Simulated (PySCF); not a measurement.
**CH₂Br₂: electronic structure in real space**

For CH₂Br₂, the scripts below analyse its density (charges, bond critical points, surface potential), see where an electron leaves and enters and measure its response to a uniform field.

Computed with PySCF 2.14.0. Level: levels as typed in each script, gas phase, geometry from GFN2-xTB.

## Step 1: Starting geometry

SMILES `BrCBr`, 5 atoms, charge 0, spin multiplicity 1.

Bond lengths: Br1–C2 1.939 Å, C2–Br3 1.939 Å, C2–H4 1.088 Å, C2–H5 1.088 Å. Angles: Br1–C2–Br3 112.3°, Br1–C2–H4 108.2°, Br1–C2–H5 108.2°, Br3–C2–H4 108.2°, Br3–C2–H5 108.2°, H4–C2–H5 111.8°.

Coordinates:

```mol
CH2Br2
  3D, bonds by distance, orders not assigned

  5  4  0  0  0  0  0  0  0  0999 V2000
    1.6106    0.1264    0.0000 Br  0  0
    0.0000   -0.9535    0.0000 C   0  0
   -1.6106    0.1264    0.0000 Br  0  0
   -0.0001   -1.5630    0.9008 H   0  0
    0.0001   -1.5630   -0.9008 H   0  0
  1  2  8  0
  2  3  8  0
  2  4  8  0
  2  5  8  0
M  END
```

## Step 2: Density, bond paths and surface potential (PBE/def2-tzvp)

File input.py:

```python
import numpy as np
from pyscf import gto, scf, dft
from pyscf.scf import atom_ks, atom_hf
from scipy.linalg import block_diag

def solve(mol, dm0=None, hcore=None):
    mf = (dft.UKS if mol.spin else dft.RKS)(mol, xc='pbe')
    mf.grids.level = 3
    mf = mf.density_fit(auxbasis='def2-universal-jkfit')
    mf.conv_tol, mf.max_cycle = 1e-8, 80
    if hcore is not None:
        mf.get_hcore = lambda *args: hcore
    mf.kernel(dm0)
    if not mf.converged:
        mf = mf.newton().run(mf.mo_coeff, mf.mo_occ, max_cycle=30)
    assert mf.converged, 'SCF not converged'
    return mf

mol = gto.M(atom='''
Br     1.61059     0.12639     0.00000
C      0.00004    -0.95351     0.00000
Br    -1.61060     0.12639     0.00000
H     -0.00009    -1.56302     0.90082
H      0.00009    -1.56302    -0.90082
''', basis='def2-tzvp', charge=0, spin=0, verbose=4)
mf = solve(mol)
mf.analyze()
# spherically averaged free atoms, for the promolecule
atm = atom_ks.get_atm_nrks(mol, xc='pbe')
pro = block_diag(*[(atm[a[0]][2] * atm[a[0]][3]) @ atm[a[0]][2].T for a in mol._atom])
np.savez('result.npz', e=mf.e_tot, c=mf.mo_coeff, occ=mf.mo_occ, eps=mf.mo_energy, pro=pro, dip=mf.dip_moment(verbose=0), s2=mf.spin_square()[0])
```

On the command line:

```bash
$ OMP_NUM_THREADS=1 python input.py
```

## Step 4: Removing and adding an electron (PBE/def2-tzvp)

File input.py:

```python
import numpy as np
from pyscf import gto, scf, dft
from pyscf.scf import atom_ks, atom_hf
from scipy.linalg import block_diag

def solve(mol, dm0=None, hcore=None):
    mf = (dft.UKS if mol.spin else dft.RKS)(mol, xc='pbe')
    mf.grids.level = 3
    mf = mf.density_fit(auxbasis='def2-universal-jkfit')
    mf.conv_tol, mf.max_cycle = 1e-8, 80
    if hcore is not None:
        mf.get_hcore = lambda *args: hcore
    mf.kernel(dm0)
    if not mf.converged:
        mf = mf.newton().run(mf.mo_coeff, mf.mo_occ, max_cycle=30)
    assert mf.converged, 'SCF not converged'
    return mf

mol = gto.M(atom='''
Br     1.61059     0.12639     0.00000
C      0.00004    -0.95351     0.00000
Br    -1.61060     0.12639     0.00000
H     -0.00009    -1.56302     0.90082
H      0.00009    -1.56302    -0.90082
''', basis='def2-tzvp', charge=0, spin=0, verbose=4)
mf = solve(mol)
out = dict(e0=mf.e_tot, dm0=mf.make_rdm1(), c=mf.mo_coeff, occ=mf.mo_occ, eps=mf.mo_energy)
for name, dq, spin in [('cation', 1, 1)]:
    ion = mol.copy().set(charge=mol.charge + dq, spin=spin).build()
    mi = solve(ion)
    if spin and dq > 0 and mol.nao < 130:
        c, _, stable, _ = mi.stability(return_status=True)
        if not stable:
            mi = solve(ion, mi.make_rdm1(c, mi.mo_occ))
    print(name, 'vertical energy change / eV', (mi.e_tot - mf.e_tot) * 27.211386)
    out.update({'e_' + name: mi.e_tot, 'dm_' + name: mi.make_rdm1(), 's2_' + name: mi.spin_square()[0], 'eps_' + name: mi.mo_energy, 'occ_' + name: mi.mo_occ})
# spherically averaged free atoms, for the promolecule
atm = atom_ks.get_atm_nrks(mol, xc='pbe')
pro = block_diag(*[(atm[a[0]][2] * atm[a[0]][3]) @ atm[a[0]][2].T for a in mol._atom])
np.savez('result.npz', pro=pro, **out)
```

## Step 6: Response to an electric field (PBE/def2-tzvp)

File input.py:

```python
import numpy as np
from pyscf import gto, scf, dft
from pyscf.scf import atom_ks, atom_hf
from scipy.linalg import block_diag

def solve(mol, dm0=None, hcore=None):
    mf = (dft.UKS if mol.spin else dft.RKS)(mol, xc='pbe')
    mf.grids.level = 3
    mf = mf.density_fit(auxbasis='def2-universal-jkfit')
    mf.conv_tol, mf.max_cycle = 1e-8, 80
    if hcore is not None:
        mf.get_hcore = lambda *args: hcore
    mf.kernel(dm0)
    if not mf.converged:
        mf = mf.newton().run(mf.mo_coeff, mf.mo_occ, max_cycle=30)
    assert mf.converged, 'SCF not converged'
    return mf

mol = gto.M(atom='''
Br     1.61059     0.12639     0.00000
C      0.00004    -0.95351     0.00000
Br    -1.61060     0.12639     0.00000
H     -0.00009    -1.56302     0.90082
H      0.00009    -1.56302    -0.90082
''', basis='def2-tzvp', charge=0, spin=0, verbose=4)
field = np.array([0.004, 0.0, 0.0])  # atomic units
mol.set_common_orig(mol.atom_charges() @ mol.atom_coords() / mol.atom_charges().sum())
mf = solve(mol)
out = dict(dm0=mf.make_rdm1(), d0=mf.dip_moment(unit='AU'), e0=mf.e_tot)
for name, sign in (('p', 1), ('m', -1)):
    h = mf.get_hcore() + sign * np.einsum('x,xij->ij', field, mol.intor('int1e_r'))
    mi = solve(mol, mf.make_rdm1(), h)
    out.update({'dm' + name: mi.make_rdm1(), 'd' + name: mi.dip_moment(unit='AU'), 'e' + name: mi.e_tot})
# spherically averaged free atoms, for the promolecule
atm = atom_ks.get_atm_nrks(mol, xc='pbe')
pro = block_diag(*[(atm[a[0]][2] * atm[a[0]][3]) @ atm[a[0]][2].T for a in mol._atom])
np.savez('result.npz', pro=pro, **out)
```

(Steps that only read results are left out.)

Before running it: what results should come out? Wanted: dipole moment; HOMO, LUMO; vertical ionisation energy; polarisability along the field.

As calculated:

```
                                      quantity            value
                 dipole moment (PBE/def2-tzvp)           1.47 D
                    HOMO, LUMO (PBE/def2-tzvp)  -6.87, -2.04 eV
    vertical ionisation energy (PBE/def2-tzvp)         10.01 eV
polarisability along the field (PBE/def2-tzvp)       72.8 bohr³
```

What this shows: At PBE/def2-tzvp: The highest Hirshfeld charge is on H4 and H5 (+0.06 e), the lowest on C2 (−0.04 e). Measured dipole moment of CH2Br2: 1.43 D (NIST CCCBDB Release 22 (SRD 101), experimental dipoles). This calculation gives 1.47 D (+0.04 D). The geometry is from GFN2-xTB, and vibration is left out. The ionisation energy from two SCF runs, 10.01 eV, lies 3.1 eV above −ε(HOMO) = 6.87 eV of the same level, PBE/def2-tzvp, since self-interaction lifts this functional's HOMO. All values hold at the given geometry, in the gas phase.

**Sources of the measured values.**

NIST CCCBDB Release 22 (SRD 101), experimental dipoles reports, for the gas of CH2Br2: dipole moment 1.43 D.

Timing: 3 timed runs behind this (inputs of 5 atoms) took 16 s to 5 min of wall time each, on one thread of Arm Neoverse V2. The hosts were shared with other jobs.
